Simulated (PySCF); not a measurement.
**TPSSh/6-31G(d) (spherical functions) run of CH3FO2Si (SMILES O=C(O)[SiH2]F)**

Aim: the vertical ionisation energy of CH3FO2Si at TPSSh/6-31G* (spherical functions), from 2 runs. The job is set up through a Python script.

Program for the calculation: PySCF 2.14.0.

### Step 1. The structure to begin with

CH3FO2Si: 8 atoms, total charge 0, spin state singlet. SMILES: `O=C(O)[SiH2]F`. The coordinates come from a GFN2-xTB relaxation. This is one conformer, not always the lowest.

Bond lengths: O1–C2 1.204 Å, C2–O3 1.336 Å, C2–Si4 1.921 Å, Si4–F5 1.608 Å, O3–H6 0.974 Å, Si4–H7 1.450 Å, Si4–H8 1.452 Å. Angles: O1–C2–O3 122.2°, O1–C2–Si4 127.1°, O3–C2–Si4 110.7°, C2–Si4–F5 105.3°, C2–O3–H6 111.6°, C2–Si4–H7 110.8°, C2–Si4–H8 109.6°, F5–Si4–H7 106.1°, F5–Si4–H8 105.5°, H7–Si4–H8 118.5°.

### Step 2. The energy at TPSSh/6-31G(d) (spherical functions)

File input.xyz:

```xyz
8
CH3FO2Si
O     -1.497250     0.128150     1.221910
C     -0.423090     0.231260     0.687420
O      0.617480     0.817270     1.286840
Si     0.062020    -0.384820    -1.066720
F      1.135060    -1.557250    -0.823650
H      0.393350     1.110690     2.187680
H     -1.070190    -1.007260    -1.724490
H      0.782620     0.661960    -1.768980
```

File calc.py:

```python
from pyscf import gto, dft

mol = gto.Mole()
mol.atom = 'input.xyz'
mol.basis = '6-31g*'
mol.max_memory = 1860
mol.verbose = 3
mol.build()

mf = dft.RKS(mol)
mf.xc = 'tpssh'
mf.conv_tol = 1e-10
mf.grids.level = 4
mf.kernel()
if not mf.converged:
    mf = mf.newton().run(mf.mo_coeff, mf.mo_occ)

etot = mf.e_tot
print('E(%s) = %.9f' % ('TPSSH', etot))
```

The run is started by

```sh
$ OMP_NUM_THREADS=1 python calc.py
```

The program printed:

```text
converged SCF energy = -579.733718850179
E(TPSSH) = -579.733718850
```

Run time: 27 s. Hardware: 1 thread of Arm Neoverse V1, shared host; peak memory 0.41 GiB.

### Step 3. The doublet cation

File job.py:

```python
from pyscf import gto, dft

mol = gto.M(
    atom=[
    ('O', (-1.497250, 0.128150, 1.221910)),
    ('C', (-0.423090, 0.231260, 0.687420)),
    ('O', (0.617480, 0.817270, 1.286840)),
    ('Si', (0.062020, -0.384820, -1.066720)),
    ('F', (1.135060, -1.557250, -0.823650)),
    ('H', (0.393350, 1.110690, 2.187680)),
    ('H', (-1.070190, -1.007260, -1.724490)),
    ('H', (0.782620, 0.661960, -1.768980)),
],
    spin=1,
    charge=1,
    basis='6-31g*',
    max_memory=1860,
    verbose=4,
)

mf = dft.UKS(mol)
mf.xc = 'tpssh'
mf.grids.level = 4
mf.conv_tol = 1e-10
mf.kernel()
if not mf.converged:
    mf = mf.newton().run(mf.mo_coeff, mf.mo_occ)

energy = mf.e_tot
print(f'total energy: {energy:.8f} hartree')
```

The run is started by

```sh
$ OMP_NUM_THREADS=1 python job.py
```

The program printed:

```text
PySCF version 2.14.0

[INPUT] num. atoms = 8
[INPUT] num. electrons = 47
[INPUT] charge = 1
[INPUT] spin (= nelec alpha-beta = 2S) = 1
[INPUT] symmetry False subgroup None
[INPUT] Mole.unit = angstrom
[INPUT] Symbol           X                Y                Z      unit          X                Y                Z       unit  Magmom
[INPUT]  1 O     -1.497250000000   0.128150000000   1.221910000000 AA   -2.829392440005   0.242168402863   2.309075248867 Bohr   0.0
[INPUT]  2 C     -0.423090000000   0.231260000000   0.687420000000 AA   -0.799524226042   0.437018063567   1.299035532549 Bohr   0.0
[INPUT]  3 O      0.617480000000   0.817270000000   1.286840000000 AA    1.166868087396   1.544416469823   2.431775166135 Bohr   0.0
[INPUT]  4 Si     0.062020000000  -0.384820000000  -1.066720000000 AA    0.117200814246  -0.727204407255  -2.015808651596 Bohr   0.0
[INPUT]  5 F      1.135060000000  -1.557250000000  -0.823650000000 AA    2.144952534949  -2.942776007479  -1.556472922498 Bohr   0.0
[INPUT]  6 H      0.393350000000   1.110690000000   2.187680000000 AA    0.743323771098   2.098899909293   4.134116048188 Bohr   0.0
[INPUT]  7 H     -1.070190000000  -1.007260000000  -1.724490000000 AA   -2.022366001248  -1.903445536229  -3.258813804551 Bohr   0.0
[INPUT]  8 H      0.782620000000   0.661960000000  -1.768980000000 AA    1.478937459607   1.250923105417  -3.342887719833 Bohr   0.0

nuclear repulsion = 227.914576675589
number of shells = 38
number of NR pGTOs = 171
number of NR cGTOs = 80
basis = 6-31g*
ecp = {}

******** <class 'pyscf.dft.uks.UKS'> ********
method = UKS
initial guess = minao
damping factor = 0
level_shift factor = 0
DIIS = <class 'pyscf.scf.diis.CDIIS'>
diis_start_cycle = 1
diis_space = 8
diis_damp = 0
SCF conv_tol = 1e-10
SCF conv_tol_grad = None
SCF max_cycles = 50
direct_scf = True
direct_scf_tol = 1e-13
number electrons alpha = 24  beta = 23
XC library pyscf.dft.libxc version 7.0.0
    S. Lehtola, C. Steigemann, M. J.T. Oliveira, and M. A.L. Marques.,  SoftwareX 7, 1–5 (2018)
XC functionals = tpssh
radial grids:
    Treutler-Ahlrichs [JCP 102, 346 (1995); DOI:10.1063/1.469408] (M4) radial grids

becke partition: Becke, JCP 88, 2547 (1988); DOI:10.1063/1.454033
pruning grids: <function nwchem_prune>
grids dens level: 4
symmetrized grids: False
atomic radii adjust function: <function treutler_atomic_radii_adjust>
small_rho_cutoff = 0
Set gradient conv threshold to 1e-05
tot grids = 190008
init E= -580.235533556972
[... the frontier-level lines of each cycle are left out ...]


cycle= 1 E= -579.139310266812  delta_E=  1.1  |g|= 0.717  |ddm|= 1.96
cycle= 2 E= -578.289872893494  delta_E= 0.849  |g|= 1.66  |ddm|= 1.59
cycle= 3 E= -579.344183011568  delta_E= -1.05  |g|= 0.211  |ddm|= 1.13
cycle= 4 E= -579.349905124416  delta_E= -0.00572  |g|= 0.178  |ddm|= 0.25
cycle= 5 E= -579.361051605728  delta_E= -0.0111  |g|= 0.0675  |ddm|= 0.146
cycle= 6 E= -579.362918064268  delta_E= -0.00187  |g|= 0.0245  |ddm|= 0.0757
cycle= 7 E= -579.36317413124  delta_E= -0.000256  |g|= 0.00744  |ddm|= 0.0186
cycle= 8 E= -579.363208017415  delta_E= -3.39e-05  |g|= 0.00222  |ddm|= 0.0109
cycle= 9 E= -579.363210899093  delta_E= -2.88e-06  |g|= 0.000765  |ddm|= 0.00307
cycle= 10 E= -579.363211428395  delta_E= -5.29e-07  |g|= 0.000208  |ddm|= 0.00157
cycle= 11 E= -579.36321147437  delta_E= -4.6e-08  |g|= 0.00011  |ddm|= 0.000424
cycle= 12 E= -579.363211482939  delta_E= -8.57e-09  |g|= 2.18e-05  |ddm|= 0.000172
cycle= 13 E= -579.3632114834  delta_E= -4.6e-10  |g|= 8.05e-06  |ddm|= 4.17e-05
cycle= 14 E= -579.363211483504  delta_E= -1.05e-10  |g|= 4.32e-06  |ddm|= 2.54e-05
cycle= 15 E= -579.363211483509  delta_E= -5e-12  |g|= 3.96e-06  |ddm|= 7.04e-06
Extra cycle  E= -579.3632114835  delta_E= 9.09e-12  |g|= 7.9e-06  |ddm|= 9.81e-06
converged SCF energy = -579.3632114835  <S^2> = 0.75510592  2S+1 = 2.0050994
total energy: -579.36321148 hartree
```

Wall time 65 s (1 thread of Arm Neoverse V1, shared host); peak memory 0.46 GiB.

### Step 4. Summary of results

Level: TPSSh/6-31G* (spherical functions).

| quantity | value |
| --- | --- |
| singlet CH3FO2Si: total energy | -579.73372 Eh |
| singlet CH3FO2Si: dipole moment | 1.51 D |
| singlet CH3FO2Si: HOMO energy | -6.88 eV |
| singlet CH3FO2Si: LUMO energy | -1.42 eV |
| singlet CH3FO2Si: HOMO–LUMO gap | 5.45 eV |
| doublet cation: total energy | -579.36321 Eh |
| doublet cation: HOMO energy (highest over α and β) | -14.84 eV |
| doublet cation: LUMO energy (lowest over α and β) | -13.20 eV |
| doublet cation: ⟨S²⟩ | 0.755 |
| vertical ionisation energy (to the doublet cation) | 10.082 eV |

In words: The vertical ionisation energy comes to 10.08 eV (232 kcal/mol). −ε(HOMO) before ionisation, 6.88 eV, is 3.21 eV below this ionisation energy. Mulliken charges (doublet cation) run from -0.45 on O3 to +0.87 on Si4; they depend strongly on the basis.
